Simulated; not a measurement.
# WS2: a line through a two-coordinate scan

One line of a two-coordinate grid on WS2 (P-6m2, No. 187; 3 atoms in the cell): lattice constant a (and b) is varied, at lattice constant c = 15.42 Å.

Program: an electronic-structure code. Level of theory: DFT LDA+D3(BJ), scalar-relativistic, plane waves, PAW. These are calculated values, not measurements.

3 further runs of the same task are left out: 3 set aside as unsound or not needed.

**1. Starting point**

The structure is hexagonal, space group P-6m2 (No. 187). Conventional cell: a = 3.099 Å, b = 3.099 Å, c = 16.943 Å, α = 90.00°, β = 90.00°, γ = 120.00°. W (site symmetry -6m2) is surrounded by 6 S at 2.38 Å. S (site symmetry 3m) has 3 W at 2.38 Å as nearest neighbours.

Coordinates:

```xyz
3
Lattice="3.0988 0.0000 0.0000 -1.5494 2.6836 0.0000 0.0000 0.0000 16.9426" Properties=species:S:1:pos:R:3 pbc="T T T"
W     0.0000    1.7891    0.0000
S     1.5494    0.8945   15.3767
S     1.5494    0.8945    1.5660
```

It goes back to an entry of the Materials Project, which need not be the stable form.

This cell was relaxed beforehand with the same method: volume 46.96 Å³/atom, gap on the mesh 1.99 eV.

**2. Plan of the line**

The energy is mapped over the lattice constants a and c of the conventional cell.

- lattice constant a (and b): 5 values from 2.882 to 3.316 Å
- lattice constant c: 5 values from 15.42 to 18.47 Å

Relaxed at each point: the atoms inside the fixed cell. Energies count from the relaxed crystal. Points are written as (first, second).

**3. Point (2.882 Å, 15.42 Å)**

input.yaml reads:

```yaml
crystal:
  lattice:
    - [2.8819, 0.0, 0.0]
    - [-1.44095, 2.4957986112, 0.0]
    - [0.0, 0.0, 15.4178]
  atoms:
    - { symbol: W, position: [0.3333333333, 0.6666666667, 0.0] }
    - { symbol: S, position: [0.6666666667, 0.3333333333, 0.9075720049] }
    - { symbol: S, position: [0.6666666667, 0.3333333333, 0.0924279951] }
basis:
  ecutwfc: 420
kpoints:
  mp_grid: { grid: [12, 12, 2] }
hamiltonian:
  xc: lda
  pseudopotentials: { kind: paw, paw: { folder: soft_1 } }
  dispersion: d3bj
scf:
  occupations: { method: gaussian, width: 0.05 }
output:
  forces: true
  stress: true
  eigenvalues: true
relax:
  adjacent_minimum: "off"
  f_tol: 0.01
  max_steps: 30
```

On the command line:

```console
dft run input.yaml --threads 1 --pin off --max-ram 2048MiB --backend cpu --events-out ev --progress --plain --runs-dir out
```

What it wrote, shortened:

```text
Warning: <dir> the record states the generating functional pbe (its physics header spells it `PBE`), which answers neither for hamiltonian.xc's functional nor for the lda family's — results may be inconsistent (PPs are generated against a specific XC)
[...]
Warning: the engine holds no damping parameters fitted to this dispersion correction and functional, so the run takes those fitted to pbe (hamiltonian.dispersion, under Limitations)
Warning: output.stress: scf.convergence.dr2_threshold = 1e-7 eV (the SCF's general default) is looser than the 3e-10 eV advised for a printed stress (1e-10 eV for each atom of the cell: 3). What an SCF threshold leaves in a stress goes as its square root, and in the free energy as the [...]
Warning: RAYON_NUM_THREADS=1 ignored (pool sized by the plan → 1); use --threads N
[...]
Pseudopotentials: kind: paw
Pseudopotential: W, paw, valence charge 14, recommended cutoff 420 eV (normal), <dir>
Pseudopotential: S, paw, valence charge 6, recommended cutoff 420 eV (normal), <dir>
Functional definition: SPW92
[...]
Free energy (F): -11872.803661 eV
[...]
E sigma→0 (E₀):  -11872.803661 eV
Fermi energy:    2.868766 eV
[...]
--- Forces (eV/Å), atoms counted from 1 ---
  atom   1  W      0.00000000    -0.00000000     0.00000000
  atom   2  S      0.00000000     0.00000000     0.00560140
  atom   3  S      0.00000000    -0.00000000    -0.00560140
[...]
--- Stress (GPa, compression-positive) ---
       12.145908       0.000000      -0.000000
        0.000000      12.145908       0.000000
       -0.000000       0.000000      -0.060326
  P = ⅓ Tr σ = 8.0772 GPa (80.772 kbar)
--- Band table (eV; the first three rows and the last of 38) ---
  k-point 0: bands = ["-71.3186", "-35.8567", "-35.2176", "-35.2176", "-13.6395", "-11.9970", "-5.2846", "-1.0246", "-0.0495", "-0.0495", "0.7266", "1.6214", "1.6214", "5.9664", "5.9664", "6.0784", "6.0784"]
[...]
--- Relaxed structure (5 steps of the walk, 5 accepted, 0 SCFs on fresh bases) ---
  F+E_penalty+E_count = -11872.80366078 eV   max|allowed force component| = 5.601e-3 eV/Å
  atoms:
    - { symbol: W, position: [0.3333333333333333, 0.6666666666666666, 6.000764401239459e-19] }
    - { symbol: S, position: [0.6666666666666666, 0.3333333333333333, 0.8927294564130851] }
    - { symbol: S, position: [0.6666666666666666, 0.3333333333333333, 0.10727054358691494] }
```

Wall time 72 s (1 thread of Arm Neoverse N1, shared host); peak memory 0.38 GiB.

The steps of the relaxation:

| step | E - E(step 1) (eV/cell) | largest force component (eV/Å) |
| --- | --- | --- |
| 1 | 0.0000 | 6.9498 |
| 2 | -1.4169 | 0.7897 |
| 3 | -1.4427 | 0.0934 |
| 4 | -1.4431 | 0.0054 |
| 5 | -1.4431 | 0.0056 |

Step 1 is the start.

Energy on the map's scale: 194 meV/atom.

**4. Grid point (2.990 Å, 15.42 Å)**

input.yaml: that of step 3 with these lines changed.

```diff
@@ -2,4 +2,4 @@
   lattice:
-    - [2.8819, 0.0, 0.0]
-    - [-1.44095, 2.4957986112, 0.0]
+    - [2.9903, 0.0, 0.0]
+    - [-1.49515, 2.589675765, 0.0]
     - [0.0, 0.0, 15.4178]
```

On the command line:

```console
dft run input.yaml --threads 1 --pin off --max-ram 2048MiB --backend cpu --events-out ev --progress --plain --runs-dir out
```

What it wrote, shortened:

```text
Warning: <dir> the record states the generating functional pbe (its physics header spells it `PBE`), which answers neither for hamiltonian.xc's functional nor for the lda family's — results may be inconsistent (PPs are generated against a specific XC)
[...]
Warning: the engine holds no damping parameters fitted to this dispersion correction and functional, so the run takes those fitted to pbe (hamiltonian.dispersion, under Limitations)
Warning: output.stress: scf.convergence.dr2_threshold = 1e-7 eV (the SCF's general default) is looser than the 3e-10 eV advised for a printed stress (1e-10 eV for each atom of the cell: 3). What an SCF threshold leaves in a stress goes as its square root, and in the free energy as the [...]
Warning: RAYON_NUM_THREADS=1 ignored (pool sized by the plan → 1); use --threads N
[...]
--- Stress (GPa, compression-positive) ---
        5.181636       0.000000       0.000000
        0.000000       5.181636       0.000000
        0.000000       0.000000      -0.029254
  P = ⅓ Tr σ = 3.4447 GPa (34.447 kbar)
--- Band table (eV; the first three rows and the last of 38) ---
  k-point 0: bands = ["-72.0883", "-36.5142", "-36.0895", "-36.0895", "-13.8385", "-12.1370", "-5.4897", "-1.1792", "-0.9935", "-0.9935", "0.4652", "0.4652", "0.7555", "5.0289", "5.0289", "5.0647", "5.0647"]
[...]
--- Relaxed structure (5 steps of the walk, 5 accepted, 0 SCFs on fresh bases) ---
  F+E_penalty+E_count = -11873.25327829 eV   max|allowed force component| = 3.966e-5 eV/Å
  atoms:
    - { symbol: W, position: [0.33333333333333337, 0.6666666666666667, 0.0] }
    - { symbol: S, position: [0.6666666666666666, 0.33333333333333337, 0.8956809103939071] }
    - { symbol: S, position: [0.6666666666666666, 0.33333333333333337, 0.10431908960609292] }
```

It took 78 s on 1 thread of Arm Neoverse N1, shared host; peak memory 0.39 GiB.

Relaxation path:

| step | energy from step 1 (eV/cell) | largest force component (eV/Å) |
| --- | --- | --- |
| 1 | 0.0000 | 5.0999 |
| 2 | -0.8625 | 0.2527 |
| 3 | -0.8654 | 0.0104 |
| 4 | -0.8654 | 0.0105 |
| 5 | -0.8654 | 0.0000 |

Step 1 is the start.

That is 44 meV/atom from the zero.

**5. The run at (3.099 Å, 15.42 Å)**

input.yaml: that of step 4 with these lines changed.

```diff
@@ -2,4 +2,4 @@
   lattice:
-    - [2.9903, 0.0, 0.0]
-    - [-1.49515, 2.589675765, 0.0]
+    - [3.0987726461, 0.0, 0.0]
+    - [-1.549386323, 2.6836158321, 0.0]
     - [0.0, 0.0, 15.4178]
```

On the command line:

```console
dft run input.yaml --threads 1 --pin off --max-ram 2048MiB --backend cpu --events-out ev --progress --plain --runs-dir out
```

What it wrote, shortened:

```text
Warning: <dir> the record states the generating functional pbe (its physics header spells it `PBE`), which answers neither for hamiltonian.xc's functional nor for the lda family's — results may be inconsistent (PPs are generated against a specific XC)
[...]
Warning: the engine holds no damping parameters fitted to this dispersion correction and functional, so the run takes those fitted to pbe (hamiltonian.dispersion, under Limitations)
Warning: output.stress: scf.convergence.dr2_threshold = 1e-7 eV (the SCF's general default) is looser than the 3e-10 eV advised for a printed stress (1e-10 eV for each atom of the cell: 3). What an SCF threshold leaves in a stress goes as its square root, and in the free energy as the [...]
Warning: RAYON_NUM_THREADS=1 ignored (pool sized by the plan → 1); use --threads N
[...]
--- Stress (GPa, compression-positive) ---
       -0.014614      -0.000000      -0.000000
       -0.000000      -0.014614       0.000000
       -0.000000       0.000000      -0.004156
  P = ⅓ Tr σ = -0.0111 GPa (-0.111 kbar)
--- Band table (eV; the first three rows and the last of 38) ---
  k-point 0: bands = ["-72.7979", "-37.1227", "-36.8665", "-36.8665", "-14.0486", "-12.2917", "-5.6596", "-1.8497", "-1.8497", "-1.3039", "-0.5103", "-0.5103", "0.7355", "4.1181", "4.1181", "4.2951", "4.2951"]
[...]
--- Relaxed structure (4 steps of the walk, 4 accepted, 0 SCFs on fresh bases) ---
  F+E_penalty+E_count = -11873.38751939 eV   max|allowed force component| = 5.213e-3 eV/Å
  atoms:
    - { symbol: W, position: [0.3333333333333334, 0.6666666666666667, 2.581597386397727e-34] }
    - { symbol: S, position: [0.6666666666666667, 0.33333333333333337, 0.8984606667679677] }
    - { symbol: S, position: [0.6666666666666667, 0.33333333333333337, 0.10153933323203243] }
```

Run time: 70 s. Hardware: 1 thread of Arm Neoverse N1, shared host; peak memory 0.4 GiB.

Step by step:

```
step  E - E(step 1) (eV/cell)  largest force component (eV/Å)
   1                   0.0000                          3.6048
   2                  -0.4514                          0.7271
   3                  -0.4778                          0.0051
   4                  -0.4778                          0.0052
```

Step 1 is the start.

Energy on the map's scale: −0.5 meV/atom.

(Part 1 of 3 ends here.)
